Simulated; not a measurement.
# Fe3SiSe: a trial structure relaxed, part 2 of 2

Aim: relax a trial structure of Fe3SiSe and see where it ends.

DFT PBE, scalar-relativistic, plane waves, PAW. Earlier steps stand in the parts before.

## 4. Relaxation on the finer mesh

The end of the coarse run is made exact in the group found at a tolerance of 0.06 Å and reduced to its primitive cell.

Contents of input.yaml:

```yaml
crystal:
  lattice:
    - [4.2938437124, 0.0, 0.0]
    - [0.0, 4.2938437124, 0.0]
    - [0.0, 0.0, 4.2938437124]
  atoms:
    - { symbol: Fe, position: [0.5, 0.0, 0.0], spin: 2.21 }
    - { symbol: Fe, position: [0.0, 0.5, 0.0], spin: 2.21 }
    - { symbol: Fe, position: [0.0, 0.0, 0.5], spin: 2.21 }
    - { symbol: Si, position: [0.0, 0.0, 0.0], spin: -0.15 }
    - { symbol: Se, position: [0.5, 0.5, 0.5] }
basis:
  ecutwfc: 420
kpoints:
  mp_grid: { grid: [10, 10, 10] }
hamiltonian:
  xc: pbe
scf:
  occupations: { method: gaussian, width: 0.1 }
output:
  forces: true
  stress: true
  eigenvalues: true
  populations: true
magnetization:
  spin_polarized: true
relax:
  adjacent_minimum: "off"
  f_tol: 0.01
  max_steps: 80
  cell: { stress_tol: 0.05 }
```

On the command line:

```sh
$ dft run input.yaml --threads 1 --pin off --max-ram 2048MiB --backend cpu --events-out ev --progress --plain --runs-dir out
```

Standard output, cut to the lines that bear on the results:

```text
Warning: RAYON_NUM_THREADS=1 ignored (pool sized by the plan → 1); use --threads N
[...]
Pseudopotentials: kind: paw
Pseudopotential: Fe, paw, valence charge 16, recommended cutoff 420 eV (normal), Fe.paw
Pseudopotential: Si, paw, valence charge 4, recommended cutoff 420 eV (normal), Si.paw
Pseudopotential: Se, paw, valence charge 16, recommended cutoff 420 eV (normal), Se.paw
Functional definition: PBE
[...]
Crystal: 5 atoms, lattice volume = 79.166 Å³
Basis set: ecut = 420 eV, 1551 PW (Γ), exchange–correlation on 60×60×60 points (8 copies of the dense FFT grid, shifted against one another)
Bands: 45, of which v1, the nominal top of the filled ones, is band 34 counted from 1 (33 counted from 0)
Symmetry: 48 space group operations
Space group: Pm-3m (ITA 221), of the structure as read, at distance tolerance 4.3e-5 Å
[...]
  cell:  # Å, volume = 79.2921 Å³
    - [4.296122747215764, -6.419766481290786e-35, 0.0]
    - [-4.81482486096809e-35, 4.296122747215764, -1.6049416203226965e-35]
    - [-1.6049416203226965e-35, -1.6049416203226965e-35, 4.296122747215764]
  atoms:
    - { symbol: Fe, position: [0.49999999999999994, 7.847864768203724e-39, -5.8402714546485976e-39] }
    - { symbol: Fe, position: [-6.42429856176731e-38, 0.49999999999999994, -9.490441103605616e-39] }
    - { symbol: Fe, position: [-6.42429856873621e-38, 1.37793904328862e-38, 0.49999999999999994] }
    - { symbol: Si, position: [-1.2264570002307995e-37, -8.212881935368967e-40, 8.760407144578555e-39] }
    - { symbol: Se, position: [0.49999999999999994, 0.49999999999999994, 0.49999999999999994] }
--- Löwdin populations: 5 sites ---
  site symbol       q [e]    m [muB]
     0     Fe     15.5280     2.1804
     1     Fe     15.5280     2.1804
     2     Fe     15.5280     2.1804
     3     Si      4.3962    -0.3344
     4     Se     16.3712     0.0667
  spilling = 0.009539 (of n_electrons = 68.000000)
```

Wall time 1.8 min (1 thread of Arm Neoverse V2, shared host); peak memory 0.58 GiB.

Step by step:

| step | energy from step 1 (eV/cell) | largest force component (eV/Å) | pressure (GPa) | volume (Å³) |
| --- | --- | --- | --- | --- |
| 1 | 0.0000 | 0.0000 | 0.15 | 79.17 |
| 2 | 0.0000 | 0.0000 | 0.06 | 79.24 |
| 3 | 0.0000 | 0.0000 | 0.00 | 79.29 |
| 4 | -0.0001 | 0.0000 | 0.00 | 79.29 |

Step 1 is the start. Step 4 repeats the geometry before it on a plane-wave basis chosen anew for that cell, so its energy need not be comparable with the rows above.

|  | before | after | change |
| --- | --- | --- | --- |
| a (Å) | 4.294 | 4.296 | +0.1 % |
| b (Å) | 4.294 | 4.296 | +0.1 % |
| c (Å) | 4.294 | 4.296 | +0.1 % |
| volume (Å³/atom) | 15.83 | 15.86 | +0.2 % |
| shortest distance (Å) | 2.147 | 2.148 | +0.1 % |
| space group (0.01 Å) | Pm-3m | Pm-3m | same |

Forces and stress were held to the start's 48 operations: a distortion of lower symmetry was not tested.

By site:

| atom | moment in the atom's sphere (μB) | Löwdin electrons |
| --- | --- | --- |
| Fe1 | 2.03 | 15.53 |
| Fe2 | 2.03 | 15.53 |
| Fe3 | 2.03 | 15.53 |
| Si4 | -0.13 | 4.40 |
| Se5 | 0.03 | 16.37 |

The Löwdin counts miss 0.65 of the 68 electrons, which the atomic orbitals do not span, so they are no charges.

## 5. Changing settings: xc_grid 2, mp_grid.shift [0.5, 0.5, 0.5]

Contents of input.yaml:

```yaml
crystal:
  lattice:
    - [4.2961227472, 0.0, 0.0]
    - [0.0, 4.2961227472, 0.0]
    - [0.0, 0.0, 4.2961227472]
  atoms:
    - { symbol: Fe, position: [0.5, 0.0, 0.0], spin: 2.21 }
    - { symbol: Fe, position: [0.0, 0.5, 0.0], spin: 2.21 }
    - { symbol: Fe, position: [0.0, 0.0, 0.5], spin: 2.21 }
    - { symbol: Si, position: [0.0, 0.0, 0.0], spin: -0.15 }
    - { symbol: Se, position: [0.5, 0.5, 0.5] }
basis:
  ecutwfc: 420
  xc_grid: 2
kpoints:
  mp_grid: { grid: [10, 10, 10], shift: [0.5, 0.5, 0.5] }
hamiltonian:
  xc: pbe
scf:
  occupations: { method: gaussian, width: 0.1 }
output:
  forces: true
  eigenvalues: true
  stress: true
magnetization:
  spin_polarized: true
```

On the command line:

```sh
$ dft run input.yaml --threads 1 --pin off --max-ram 2048MiB --backend cpu --events-out ev --progress --plain --runs-dir out
```

Standard output:

```text
Warning: RAYON_NUM_THREADS=1 ignored (pool sized by the plan → 1); use --threads N
Engine: dft, aarch64-unknown-linux-gnu
Pseudopotentials: kind: paw
Pseudopotential: Fe, paw, valence charge 16, recommended cutoff 420 eV (normal), Fe.paw
Pseudopotential: Si, paw, valence charge 4, recommended cutoff 420 eV (normal), Si.paw
Pseudopotential: Se, paw, valence charge 16, recommended cutoff 420 eV (normal), Se.paw
Functional definition: PBE
  parameter kappa = 0.804
  parameter beta = 0.06672455060314922
  exchange = pbe_x(kappa = kappa, mu = beta*pi^2/3)
  correlation = pbe_c(beta = beta)
Crystal: 5 atoms, lattice volume = 79.292 Å³
Basis set: ecut = 420 eV, 1551 PW (Γ), exchange–correlation on 60×60×60 points (8 copies of the dense FFT grid, shifted against one another)
Bands: 45, of which v1, the nominal top of the filled ones, is band 34 counted from 1 (33 counted from 0)
Symmetry: 48 space group operations
Space group: Pm-3m (ITA 221), of the structure as read, at distance tolerance 4.3e-5 Å
Magnetic group: BNS 221.92 (UNI 1594), of the structure as read, at distance tolerance 4.3e-5 Å
k-points: 35 of 1000
Non-local potential: Fe, projectors of the file, l = 0: 3, l = 1: 2, l = 2: 3, l = 3: 1
Non-local potential: Si, projectors of the file, l = 0: 2, l = 1: 2, l = 2: 2
Non-local potential: Se, projectors of the file, l = 0: 2, l = 1: 2, l = 2: 3, l = 3: 1
PAW form: soft (Blöchl's): semilocal exchange-correlation on the pseudo side does not see the compensation charge
PAW one-centre angular grid: Fe, 590 points (default); XC on 64 Gauss nodes
PAW one-centre angular grid: Si, 110 points (default); XC on 64 Gauss nodes
PAW one-centre angular grid: Se, 590 points (default); XC on 64 Gauss nodes
Initial density: superposition of atomic densities (chi_scale 0.1, normalization cell, long waves kept (reshape's long-wave potential 0.01 eV rms))
Starting moments: Σ|m| = 6.78 μB on 4 of 5 sites
Initial wavefunctions: pseudopotential atomic-orbital guess
Functional: x = pbe(κ = 0.804, μ = 0.2195149727645171), c = pbe(β = 0.06672455060314922)
SCF iter   1: F=—  HF=-19535.761087 eV  |F-HF|=—  |Δ(HF+E_count)|=         —  Δρ=6.44e-2 (↑6.36e-2 ↓6.44e-2)  dr2=2.27e1  dr2_m=5.31e-1  M=5.622 μB ∫|m|=6.463 μB  β_m=0.30  ethr=3.10e-3  ⟨swp⟩=6.4  Hψ=12195  notcnv=0  defer=9
Mixer restart at iter 1: flushing history
preconditioner: auto → Kerker (q_TF=auto, 2.659 Å⁻¹)  [metal: Δε(μ)=0.004 eV  Ē_g=6.328 eV  σ=0.100 eV  W_gap=0.02  n_scr=26 (ndim 8)  ℏωp=24.3 eV  f_vac=0.000  D(μ)=4.92/eV (n_scr^D=56)]
spin=Collinear: Kerker preconditioning applied to the charge; magnetization (m = ρ↑ − ρ↓) channel mixes plain (no charge-response kernel on spin).
SCF iter   2: F=—  HF=-19540.534578 eV  |F-HF|=—  |Δ(HF+E_count)|=    4.77e0  Δρ=4.24e-2 (↑3.49e-2 ↓4.24e-2)  dr2=1.10e1  dr2_m=2.95e-1  M=5.696 μB ∫|m|=6.533 μB  β_m=0.49  ethr=3.10e-3  ⟨swp⟩=3.5  Hψ=6191  notcnv=0  defer=229
SCF iter   3: F=—  HF=-19543.355286 eV  |F-HF|=—  |Δ(HF+E_count)|=    2.82e0  Δρ=2.10e-2 (↑2.10e-2 ↓1.94e-2)  dr2=2.84e0  dr2_m=7.41e-2  M=5.936 μB ∫|m|=6.717 μB  β_m=0.53  ethr=3.10e-3  ⟨swp⟩=2.9  Hψ=5269  notcnv=0  defer=235
SCF iter   4: F=—  HF=-19542.551631 eV  |F-HF|=—  |Δ(HF+E_count)|=   8.04e-1  Δρ=1.24e-2 (↑9.65e-3 ↓1.24e-2)  dr2=2.53e-1  dr2_m=1.44e-2  M=6.121 μB ∫|m|=6.916 μB  β_m=0.73  ethr=3.10e-3  ⟨swp⟩=2.9  Hψ=5075  notcnv=0  defer=217
SCF iter   5: F=—  HF=-19542.925489 eV  |F-HF|=—  |Δ(HF+E_count)|=   3.74e-1  Δρ=4.11e-3 (↑2.53e-3 ↓4.11e-3)  dr2=2.55e-2  dr2_m=3.08e-3  M=6.156 μB ∫|m|=6.962 μB  β_m=0.73  ethr=3.72e-4  ⟨swp⟩=2.4  Hψ=5169  notcnv=0  defer=212
SCF iter   6: F=—  HF=-19542.927801 eV  |F-HF|=—  |Δ(HF+E_count)|=   2.31e-3  Δρ=2.07e-3 (↑1.93e-3 ↓2.07e-3)  dr2=1.03e-2  dr2_m=2.19e-4  M=6.133 μB ∫|m|=6.950 μB  β_m=0.86  ethr=3.76e-5  ⟨swp⟩=2.0  Hψ=5366  notcnv=0  defer=212
SCF iter   7: F=—  HF=-19542.933938 eV  |F-HF|=—  |Δ(HF+E_count)|=   6.14e-3  Δρ=9.97e-4 (↑9.97e-4 ↓9.81e-4)  dr2=2.31e-3  dr2_m=4.72e-5  M=6.136 μB ∫|m|=6.955 μB  β_m=0.93  ethr=1.52e-5  ⟨swp⟩=2.1  Hψ=3788  notcnv=0  defer=212
SCF iter   8: F=—  HF=-19542.934145 eV  |F-HF|=—  |Δ(HF+E_count)|=   2.07e-4  Δρ=1.83e-4 (↑1.14e-4 ↓1.83e-4)  dr2=8.11e-5  dr2_m=4.93e-6  M=6.134 μB ∫|m|=6.955 μB  β_m=0.92  ethr=3.39e-6  ⟨swp⟩=2.1  Hψ=4334  notcnv=0  defer=212
SCF iter   9: F=—  HF=-19542.934153 eV  |F-HF|=—  |Δ(HF+E_count)|=   8.22e-6  Δρ=1.01e-4 (↑8.49e-5 ↓1.01e-4)  dr2=1.93e-5  dr2_m=1.47e-7  M=6.136 μB ∫|m|=6.957 μB  β_m=0.96  ethr=1.19e-7  ⟨swp⟩=2.3  Hψ=4455  notcnv=0  defer=212
SCF iter  10: F=—  HF=-19542.934157 eV  |F-HF|=—  |Δ(HF+E_count)|=   3.57e-6  Δρ=1.88e-5 (↑1.71e-5 ↓1.88e-5)  dr2=9.84e-7  dr2_m=1.05e-8  M=6.136 μB ∫|m|=6.957 μB  β_m=0.98  ethr=2.84e-8  ⟨swp⟩=2.0  Hψ=4008  notcnv=0  defer=212
SCF iter  11: F=—  HF=-19542.934157 eV  |F-HF|=—  |Δ(HF+E_count)|=   2.18e-7  Δρ=4.15e-6 (↑3.98e-6 ↓4.15e-6)  dr2=5.50e-8  dr2_m=2.05e-9  M=6.136 μB ∫|m|=6.957 μB  β_m=0.99  ethr=1.45e-9  ⟨swp⟩=2.0  Hψ=4237  notcnv=0  defer=212
SCF iter  12: F=-19542.934157 eV  HF=-19542.934157 eV  |F-HF|=2.30e-8  |Δ(HF+E_count)|=   1.08e-8  Δρ=2.92e-6 (↑2.92e-6 ↓2.85e-6)  dr2=2.36e-8  dr2_m=7.64e-11  M=6.136 μB ∫|m|=6.957 μB  ethr=8.09e-11  ⟨swp⟩=9.0  Hψ=13185  notcnv=0
SCF 1 converged in 12 iterations: F = -19542.934157 eV  dr2 = 2.36e-8
SCF converged after 12 iterations
Magnetization: 6.1361 μB (37.0680 up, 30.9320 down)
Absolute magnetization: 6.9536 μB (∫|ρ↑−ρ↓|, with the PAW one-centre terms)
Spin contamination: 0.2257 ħ² per cell (⟨S²⟩ above its minimum at these occupations)
Per-site moments (μB) at R_I (Å): [(2.0313459515804535, 0.8860753166099999), (2.031345951580451, 0.8860753166099999), (2.031345951580453, 0.8860753166099999), (-0.1290403957093628, 0.8860753166099999), (0.03501176205620586, 1.2530997300338962)]
Free energy (F): -19542.934157 eV
Harris-Foulkes:  -19542.934157 eV  (|F-HF|=2.30e-8)
Internal energy: -19542.914804 eV  (E = F + TS)
E sigma→0 (E₀):  -19542.924480 eV
Entropy (-TS):   -0.019354 eV (-3.871 meV/atom)
Fermi energy:    12.443742 eV
--- Per-component energies (eV) ---
  E_band       = -1233.613583
  E_kinetic    = 1210.653899
  E_local      = -10019.196061  (includes V_loc(G=0)·N_el)
  E_nonlocal   = 105.175556
  E_hartree    = 4381.857003
  E_xc         = -509.013141
  E_vxc        = -594.660253  (∫ρ·V_xc dr)
  E_paw        = -6534.424369  (= ΣΔE_a)
  E_vpaw       = -699.318551  (= ΣTr[D̂ρ^β])
  E_aug_tail   = 0.001764  (compensation charges beyond the density's cutoff)
  E_ewald      = -8177.969455
  E_smearing   = -0.019354  (= −TS)
  E_closure    = 0.000000  (closes the sum)
  Σ components = -19542.934157   (vs F -19542.934157, Δ=0.00e0)
--- Forces (eV/Å), atoms counted from 1 ---
  atom   1  Fe     0.00000000    -0.00000000    -0.00000000
  atom   2  Fe     0.00000000    -0.00000000    -0.00000000
  atom   3  Fe     0.00000000    -0.00000000    -0.00000000
  atom   4  Si    -0.00000000    -0.00000000     0.00000000
  atom   5  Se     0.00000000    -0.00000000    -0.00000000
  max |Σ_I F_I| component: 1.29e-28 eV/Å
--- Stress (GPa, compression-positive) ---
        0.024767      -0.000000      -0.000000
        0.000000       0.024767       0.000000
        0.000000       0.000000       0.024767
  P = ⅓ Tr σ = 0.0248 GPa (0.248 kbar)
--- Band table (eV; the first three rows and the last of 70) ---
  k-point 0 ↑: bands = ["-75.5963", "-75.5910", "-75.5910", "-41.8187", "-41.8181", "-41.8181", "-41.8127", "-41.8127", "-41.8122", "-41.4153", "-41.4139", "-41.4139", "-36.1969", "-36.1969", "-36.1969", "-36.1969", "-36.1969", "-1.3300", "2.8045", "8.6314", "8.6314", "8.7044", "8.9947", "8.9977", "8.9977", "9.6528", "9.6528", "10.3020", "10.3020", "10.3052", "10.3998", "10.3998", "10.5684", "11.2255", "11.2255", "11.2304", "11.2676", "12.6077", "12.8022", "12.8022", "15.3859", "15.3859", "19.4063", "20.2728", "20.2728"]
  k-point 1 ↑: bands = ["-75.5961", "-75.5911", "-75.5910", "-41.8190", "-41.8179", "-41.8175", "-41.8133", "-41.8128", "-41.8118", "-41.4168", "-41.4140", "-41.4131", "-36.1969", "-36.1969", "-36.1969", "-36.1969", "-36.1969", "-1.2711", "2.8305", "8.1076", "8.5818", "8.5964", "8.9989", "9.0020", "9.0500", "9.7119", "9.8122", "10.0391", "10.2761", "10.3463", "10.3791", "10.4533", "10.8226", "11.1528", "11.1874", "11.2248", "11.2448", "12.6010", "12.9375", "13.0447", "15.4691", "15.9498", "19.2920", "19.5326", "19.9038"]
  k-point 2 ↑: bands = ["-75.5956", "-75.5915", "-75.5910", "-41.8191", "-41.8175", "-41.8168", "-41.8139", "-41.8131", "-41.8115", "-41.4185", "-41.4142", "-41.4126", "-36.1969", "-36.1969", "-36.1969", "-36.1969", "-36.1969", "-1.1708", "2.8613", "7.6306", "8.4562", "8.5100", "8.9981", "9.0053", "9.1133", "9.3575", "9.8347", "10.0484", "10.2135", "10.3541", "10.4403", "10.5125", "10.9294", "11.1001", "11.2144", "11.2679", "11.3335", "12.7010", "13.0768", "13.3090", "15.6443", "16.9115", "18.4120", "19.0829", "19.8253"]
  k-point 34 ↓: bands = ["-73.1643", "-73.1641", "-73.1641", "-39.6530", "-39.5914", "-39.5914", "-39.1760", "-39.1759", "-39.1759", "-39.1410", "-39.1410", "-39.1409", "-36.1873", "-36.1873", "-36.1873", "-36.1871", "-36.1871", "-0.6510", "4.5850", "7.2776", "7.3419", "7.3419", "8.2246", "8.2246", "8.3800", "11.7403", "11.7403", "11.7414", "11.9856", "11.9856", "12.0270", "12.6371", "13.2775", "13.2775", "13.3143", "13.3286", "13.3286", "14.6491", "14.6491", "14.6830", "17.9025", "18.0901", "18.0901", "22.1632", "22.1632"]
```

Wall time 20 s (1 thread of Arm Neoverse V2, shared host); peak memory 0.53 GiB.

| run | ending | energy change | pressure (GPa) | gap (eV) | abs. moment (μB) | force (eV/Å) | cycles | time |
| --- | --- | --- | --- | --- | --- | --- | --- | --- |
| step 4 | converged | 0 | 0.0 | 0.00 | 6.94 | 0.00 | - | 1.8 min |
| variant | converged | -0.3 meV/atom | 0.0 | 0.00 | 6.95 | 0.00 | 12 | 20 s |

Changing the k-point mesh hardly moves the energy: -0.3 meV/atom.

## 6. Results

The summary covers parts 1 to 2. Changes of volume or cell count from the first structure of part 1.

```
                              quantity                                                                      value
symmetry at the end (tolerance 0.05 Å)                                                space group Pm-3m (No. 221)
                     conventional cell  a = 4.296 Å, b = 4.296 Å, c = 4.296 Å, α = 90.00°, β = 90.00°, γ = 90.00°
                                volume                                                              15.86 Å³/atom
              energy over the elements                                                              +0.68 eV/atom
                       gap on the mesh                                                               none (metal)
                          total moment                                                               6.12 μB/cell
```

What this shows: The space group Pm-3m (No. 221) is kept, and the volume per atom grows by 9.9 % from the first guess. The formation energy is positive, so the separate elements lie lower. No finished test with a distortion of lower symmetry is shown, so the end may be a saddle point. Other magnetic orders were not searched.
